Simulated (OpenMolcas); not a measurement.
# Pa³⁺ among point charges: CASSCF levels and susceptibility

Aim: the splitting of the states of Pa³⁺ in the field of 3 point charges, its lowest levels with spin-orbit coupling and its magnetic susceptibility.

Method: state-averaged CASSCF, spin-orbit coupling by RASSI with atomic mean-field integrals. Code: OpenMolcas 26.06.

**1. The system**

- Species: Pa³⁺ (protactinium, Z = 91, 88 electrons)
- Basis: ANO-RCC-VDZP [8s7p5d3f1g], 84 functions
- Scalar Hamiltonian: DKH2, point nucleus
- Inactive shells: 1s 2s 2p 3s 3p 3d 4s 4p 4d 4f 5s 5p 5d 6s 6p
- Active space: 2 electrons in 7 orbitals (5f)
- Some configurations of this space: 5f²
- Orbitals: optimised for the highest spin of each parity, averaged over all roots

Outer shells as boxes (Hund's rule):

5f2
```
5f [↑ ][↑ ][  ][  ][  ][  ][  ]
```

The ion sits among 3 point charges of -1 e arranged as a planar triangle (D3h), 2.3 Å from the ion.

The work runs as a chain of OpenMolcas steps in one folder; each step below is one input file. Labels, J, g values, rates, χT and fits are worked out afterwards by a script from the matrices that RASSI stores.

**2. Basis and integrals**

The input, a.inp:

```
&GATEWAY
Coord
1

Pa 0.0 0.0 0.0
Basis=ANO-RCC-VDZP
Group=NoSym
NoMove
AngMom=0.0 0.0 0.0
AMFI
XField
3 Angstrom 0
2.300000 0.000000 0.000000 -1.000000
-1.150000 1.991858 0.000000 -1.000000
-1.150000 -1.991858 0.000000 -1.000000
&SEWARD
```

Launch:

```sh
> OMP_NUM_THREADS=1 MOLCAS_MEM=2252 MOLCAS_PROJECT=a pymolcas a.inp > a.log
```

Standard output:

```text
Basis set label: PA.ANO-RCC...8S7P5D3F1G.

      Electronic valence basis set:
      ------------------
      Associated Effective Charge  91.000000 au
      Associated Actual Charge     91.000000 au
      Nuclear Model: Point charge

      Shell  nPrim  nBasis  Cartesian Spherical Contaminant
         s      27       8        X
         p      24       7        X
         d      18       5                 X
         f      14       3                 X
         g       6       1                 X
                  Relativistic Douglas-Kroll-Hess integrals:
                    - DKH order of Hamiltonian: 2
                    - DKH order of Properties : 0
                  Atomic mean-field integrals
```

**3. CASSCF: triplets, 21 roots**

The input, a.inp:

```
&RASSCF
FileOrb=start.orb
Symmetry=1
Spin=3
nActEl=2 0 0
Inactive=43
Ras2=7
CIRoot=21 21 1
SDav=21
CIMx=300
Iter=120 100
PrWF=0.3
OrbListing=Nothing
MaxOrb=0
>>> COPY $Project.JobIph JOB001
```

start.orb holds the contracted functions of the basis, ordered by shell, or the orbitals of the step before.

Standard output, shortened:

```text
[...]
      Number of active orbitals                  7
[...]
      Spin quantum number                      1.0
[...]
      Active orbitals                            7
[...]
      Number of CSFs                            21
      Number of root(s) required                21
[...]
      Convergence after 24 iterations
[...]
      Natural orbitals and occupation numbers for root  1
      sym 1:   0.001314   0.223160   0.223160  -0.000000   0.775526   0.775526   0.001314
      Natural orbitals and occupation numbers for root  2
      sym 1:  -0.000000   0.309178   0.007502   0.309178   0.683320   0.683320   0.007502
      Natural orbitals and occupation numbers for root  3
      sym 1:   0.005412   0.005412   0.681606   0.312982   0.312982   0.681606   0.000000
::    RASSCF root number  1 Total energy: -27178.58588745
::    RASSCF root number  2 Total energy: -27178.58528121
::    RASSCF root number  3 Total energy: -27178.58528121
[...]
::    RASSCF root number 18 Total energy: -27178.55687418
::    RASSCF root number 19 Total energy: -27178.49693120
::    RASSCF root number 20 Total energy: -27178.49693120
::    RASSCF root number 21 Total energy: -27178.48360244
```

**4. Reference wave functions, singlets, 28 roots**

The input, a.inp:

```
&RASSCF
FileOrb=start.orb
Symmetry=1
Spin=1
nActEl=2 0 0
Inactive=43
Ras2=7
CIRoot=28 28 1
SDav=28
CIMx=300
Iter=120 100
PrWF=0.3
OrbListing=Nothing
MaxOrb=0
CIOnly
>>> COPY $Project.JobIph JOB002
```

Standard output, shortened:

```text
[...]
      Number of active orbitals                  7
[...]
      Spin quantum number                      0.0
[...]
      Active orbitals                            7
[...]
      Number of CSFs                            28
      Number of root(s) required                28
[...]
      Natural orbitals and occupation numbers for root  1
      sym 1:   0.034559   0.555243   0.555243   0.798819   0.015826   0.015826   0.024485
      Natural orbitals and occupation numbers for root  2
      sym 1:  -0.000000   0.336445   0.051706   0.336445   0.611849   0.611849   0.051706
      Natural orbitals and occupation numbers for root  3
      sym 1:  -0.000000   0.612678   0.612678   0.052514   0.334808   0.334808   0.052514
::    RASSCF root number  1 Total energy: -27178.56008596
::    RASSCF root number  2 Total energy: -27178.55909866
::    RASSCF root number  3 Total energy: -27178.55909866
[...]
::    RASSCF root number 25 Total energy: -27178.49171793
::    RASSCF root number 26 Total energy: -27178.48145834
::    RASSCF root number 27 Total energy: -27178.47941821
::    RASSCF root number 28 Total energy: -27178.38223403
```

CIOnly: the orbitals of an earlier block are kept, and only the CI is solved.

**5. State interaction with spin-orbit coupling**

The input, a.inp:

```
&RASSI
NrOfJobIphs=2 21 28
1 2 3 4 5 6 7 8 9 10 11 12 13 14 15 16 17 18 19 20 21
1 2 3 4 5 6 7 8 9 10 11 12 13 14 15 16 17 18 19 20 21 22 23 24 25 26 27
28
IphNames
JOB001
JOB002
EJob
SpinOrbit
DIPRint=1.0
SOCoupling=1000.0
Subsets=2
Property=9
'ANGMOM' 1 'ANGMOM' 2 'ANGMOM' 3 'MLTPL  1' 1 'MLTPL  1' 2 'MLTPL  1' 3
'AMFI' 1 'AMFI' 2 'AMFI' 3
SOProperty=3
'ANGMOM' 1 'ANGMOM' 2 'ANGMOM' 3
```

Standard output:

```text
SPIN-FREE ENERGIES:
  (Shifted by EMIN (a.u.) =     -27178.5858874542)

 SF State       Relative EMIN(au)   Rel lowest level(eV)    D:o, cm**(-1)      L_eff

     1             0.0000000000        0.0000000000              0.0000         4.9
     2             0.0006062479        0.0164968457            133.0560         4.9
     3             0.0006062485        0.0164968616            133.0562         4.9
     4             0.0027171370        0.0739370639            596.3426         4.9
     5             0.0027171384        0.0739371013            596.3429         4.9
     6             0.0063781088        0.1735571833           1399.8331         4.8
     7             0.0076375771        0.2078290601           1676.2544         4.8
     8             0.0138573935        0.3770788861           3041.3463         4.9
     9             0.0138573935        0.3770788861           3041.3463         4.9
    10             0.0183704215        0.4998846359           4031.8415         4.8
    11             0.0183704215        0.4998846359           4031.8415         4.8
    22             0.0258014950        0.7020944453           5662.7736         3.9
    12             0.0262349517        0.7138894043           5757.9064         3.1
    23             0.0267887900        0.7289601122           5879.4598         3.9
    24             0.0267887913        0.7289601467           5879.4601         3.9
    13             0.0269187798        0.7324973138           5907.9893         3.0
    14             0.0269985854        0.7346689353           5925.5046         3.2
    15             0.0273132779        0.7432321553           5994.5716         3.1
    16             0.0273132786        0.7432321748           5994.5718         3.1
    17             0.0290132787        0.7894915340           6367.6787         3.1
    18             0.0290132787        0.7894915340           6367.6787         3.1
    25             0.0293555536        0.7988053074           6442.7993         3.9
    26             0.0293555547        0.7988053380           6442.7996         3.9
    27             0.0325673443        0.8862025845           7147.7059         4.0
    28             0.0335060152        0.9117451209           7353.7203         4.0
    29             0.0355625834        0.9677071917           7805.0849         3.9
    30             0.0355625834        0.9677071917           7805.0849         3.9
    31             0.0712635639        1.9391803614          15640.5444         2.6
    32             0.0712635649        1.9391803886          15640.5446         2.6
    33             0.0712794357        1.9396122551          15644.0279         3.1
    34             0.0712794378        1.9396123121          15644.0283         3.1
    35             0.0721672402        1.9637706461          15838.8784         3.5
    36             0.0781597848        2.1268360942          17154.0900         5.3
    37             0.0785662314        2.1378960691          17243.2947         5.5
    38             0.0785662314        2.1378960691          17243.2947         5.5
    39             0.0801481507        2.1809422845          17590.4858         5.7
    40             0.0801481514        2.1809423038          17590.4860         5.7
    41             0.0818467107        2.2271624570          17963.2767         5.9
    42             0.0835551012        2.2736501317          18338.2250         5.9
    43             0.0873972291        2.3781997586          19181.4746         5.9
Eigenvalues of complex Hamiltonian:
   -----------------------------------
  (Shifted by EMIN (a.u.) =     -27178.5858874542)

 SO State       Relative EMIN(au)   Rel lowest level(eV)    D:o, cm**(-1)     J-value

     1            -0.0250523040        0.0000000000              0.0000         3.9
     2            -0.0241154289        0.0254936685            205.6203         3.8
     3            -0.0241154285        0.0254936799            205.6204         3.8
     4            -0.0210647652        0.1085064570            875.1636         3.5
     5            -0.0210647638        0.1085064959            875.1639         3.5
     6            -0.0158780872        0.2496431556           2013.5078         2.9
     7            -0.0146302727        0.2835979184           2287.3715         2.9
     8            -0.0091957481        0.4314788674           3480.1118         1.6
     9            -0.0091957481        0.4314788652           3480.1117         1.6
    10            -0.0029284316        0.6020212359           4855.6287         4.9
    11            -0.0022852253        0.6195237713           4996.7962         4.8
    12            -0.0022852247        0.6195237869           4996.7963         4.8
    13            -0.0002157801        0.6758362446           5450.9869         4.4
    14            -0.0002157789        0.6758362758           5450.9872         4.4
    15             0.0035796806        0.7791159906           6283.9943         4.0
    16             0.0044633580        0.8031620797           6477.9390         4.0
    17             0.0068585818        0.8683394382           7003.6299         2.1
    18             0.0071250091        0.8755892957           7062.1039         1.8
    19             0.0071250094        0.8755893017           7062.1040         1.8
    20             0.0077981201        0.8939055772           7209.8347         1.9
    21             0.0077981211        0.8939056052           7209.8349         1.9
    22             0.0091110961        0.9296334751           7497.9996         3.1
    23             0.0091110962        0.9296334764           7497.9996         3.1
    24             0.0140207596        1.0632322243           8575.5462         1.9
    25             0.0140207598        1.0632322302           8575.5463         1.9
    26             0.0143624842        1.0725310260           8650.5461         5.2
    27             0.0147964507        1.0843398563           8745.7908         5.0
    28             0.0147964507        1.0843398547           8745.7907         5.0
    29             0.0161988704        1.1225016385           9053.5863         4.8
    30             0.0161988715        1.1225016691           9053.5865         4.8
    31             0.0183162278        1.1801178693           9518.2925         3.8
    32             0.0185706411        1.1870408064           9574.1298         4.1
    33             0.0226597495        1.2983111147          10471.5853         2.9
    34             0.0226597497        1.2983111210          10471.5854         2.9
    35             0.0228549952        1.3036240220          10514.4368         4.9
    36             0.0230134363        1.3079354242          10549.2106         4.0
    37             0.0230134366        1.3079354312          10549.2107         4.0
    38             0.0234138343        1.3188308077          10637.0878         3.1
    39             0.0238685411        1.3312040112          10736.8844         2.9
    40             0.0238685413        1.3312040173          10736.8845         2.9
    41             0.0240429245        1.3359492249          10775.1572         2.0
Weights of the five most important spin-orbit-free states for each spin-orbit state.

 SO State  Total energy (au)           Spin-free states, spin, and weights
 -------------------------------------------------------------------------------------------------------
    1        -0.025052       1 1.0  0.4028    2 1.0  0.2600    3 1.0  0.2600   22 0.0  0.0724   12 1.0  0.0042
    2        -0.024115       2 1.0  0.3959    1 1.0  0.2070    5 1.0  0.1596    4 1.0  0.1596   24 0.0  0.0719
    3        -0.024115       3 1.0  0.3959    1 1.0  0.2070    4 1.0  0.1596    5 1.0  0.1596   23 0.0  0.0719
    4        -0.021065       4 1.0  0.3759    6 1.0  0.2003    7 1.0  0.1753    3 1.0  0.0838    2 1.0  0.0838
    5        -0.021065       5 1.0  0.3759    6 1.0  0.2003    7 1.0  0.1753    3 1.0  0.0838    2 1.0  0.0838
    6        -0.015878       6 1.0  0.3473    8 1.0  0.1953    9 1.0  0.1953    5 1.0  0.0851    4 1.0  0.0851
    7        -0.014630       7 1.0  0.3196    9 1.0  0.2384    8 1.0  0.2384   28 0.0  0.0820    5 1.0  0.0524
    8        -0.009196      11 1.0  0.3079   10 1.0  0.3079    9 1.0  0.2081   30 0.0  0.1013    7 1.0  0.0421
    9        -0.009196      10 1.0  0.3079   11 1.0  0.3079    8 1.0  0.2081   29 0.0  0.1013    7 1.0  0.0421
   10        -0.002928       2 1.0  0.5000    3 1.0  0.5000   10 1.0  0.0000   11 1.0  0.0000   19 1.0  0.0000
   11        -0.002285       1 1.0  0.4965    4 1.0  0.2422    5 1.0  0.2422    3 1.0  0.0151   15 1.0  0.0007
   12        -0.002285       1 1.0  0.4965    4 1.0  0.2422    5 1.0  0.2422    2 1.0  0.0151   16 1.0  0.0007
```

These steps took 17 s in all on 1 thread of Arm Neoverse V1, shared host.

Spin-free states, with their symmetry labels:

```
  state  degeneracy  E (cm-1)  free-ion L (%)
    3A2           1         0          H (95)
     3E           2       133          H (95)
     3E           2       596          H (94)
    3A2           1      1400          H (95)
    3A1           1      1676          H (90)
triplet           2      3041          H (99)
triplet           2      4032          H (99)
    1A1           1      5663          G (95)
    3A2           1      5758          F (93)
     1E           2      5879          G (95)
    3A2           1      5908          F (95)
    3A1           1      5926          F (90)
     3E           2      5995          F (92)
     3E           2      6368          F (93)
     1E           2      6443          G (95)
    1A1           1      7148          G (98)
    1A2           1      7354          G (98)
singlet           2      7805          G (98)
     1E           2     15641          D (88)
     1E           2     15644          D (80)
    1A1           1     15839          D (72)
    1A1           1     17154          I (76)
     1E           2     17243          I (83)
     1E           2     17590          I (89)
```

With spin-orbit coupling:

```tsv
E (cm-1)	Degeneracy	Label	2S+1	J	abs mJ (%)	g
0.0	1	A1	3	3.92	0 (100)	
205.6	2	E	3	3.91	1 (100)	0.00 0.00 1.70
875.2	2	E	3	3.90	2 (100)	0.00 0.00 3.43
2014	1	A1	3	3.96	3 (100)	
2287	1	A2	3	3.92	3 (100)	
3480	2		3	3.87	4 (100)	0.00 0.00 6.53
4856	1	A2	3	4.89	0 (100)	
4997	2	E	3	4.87	1 (100)	0.00 0.00 1.96
5451	2	E	3	4.78	2 (100)	0.00 0.00 3.87
6284	1	A2	3	4.87	3 (100)	
6478	1	A1	3	4.82	3 (100)	
7004	1	A1	3	2.11	0 (100)	
7062	2	E	3	2.73	2 (86)	0.00 0.00 1.10
7210	2	E	3	2.22	1 (98)	0.00 0.00 1.21
7498	2	E	3	4.60	4 (86)	0.00 0.00 6.52
8576	2		3	4.80	5 (96)	0.00 0.00 9.60
8651	1	A1	3	5.16	0 (100)	
8746	2	E	3	5.16	1 (98)	0.00 0.00 1.90
9054	2	E	3	5.13	2 (100)	0.00 0.00 4.26
9518	1	A2	3	4.70	3 (100)	
9574	1	A1	3	4.95	3 (100)	
10472	2	E	3	4.50	4 (86)	0.00 0.00 6.85
10514	1	A1	3	4.89	0 (100)	
10549	2	E	3	4.10	1 (100)	0.00 0.00 2.64
```

The table of states holds 24 of 33 computed; the rest, higher up, is left out. Labels of spin-orbit levels are those of the rotation subgroup (D3 for D3h). Principal g values are given for doublets only; a zero marks a field direction without first-order Zeeman splitting.

Powder χT (cm³ K/mol): 0.02 at 2 K, 0.05 at 5 K, 0.10 at 10 K, 0.21 at 20 K, 0.52 at 50 K, 0.92 at 100 K, 1.12 at 150 K, 1.22 at 200 K, 1.29 at 250 K, 1.33 at 300 K.

Stevens parameters of the J = 4 multiplet, 3480 cm⁻¹ wide (cm⁻¹): B20 = 7.353e+01, B40 = -7.111e-02, B60 = -2.515e-03, B66 = -4.687e-02.

**6. Results**

```
                                            quantity                            value
                                              method                           CASSCF
                              spin-free ground state  3A2, 1-fold in its orbital part
first state of the same spin within the active space                   3E at 133 cm⁻¹
                                        lowest level                        1-fold A1
                                          next level                       205.6 cm⁻¹
                                         χT at 300 K                   1.33 cm³ K/mol
                           effective moment at 300 K                          3.26 μB
```

What this shows: The spin-free ground state (3A2) comes to 95 % from free-ion H terms and keeps the highest spin of the shell. The singlets rest on orbitals optimised for another spin in at least one step, which raises them against the optimised states. This is an electrostatic model: the charges have no orbitals.
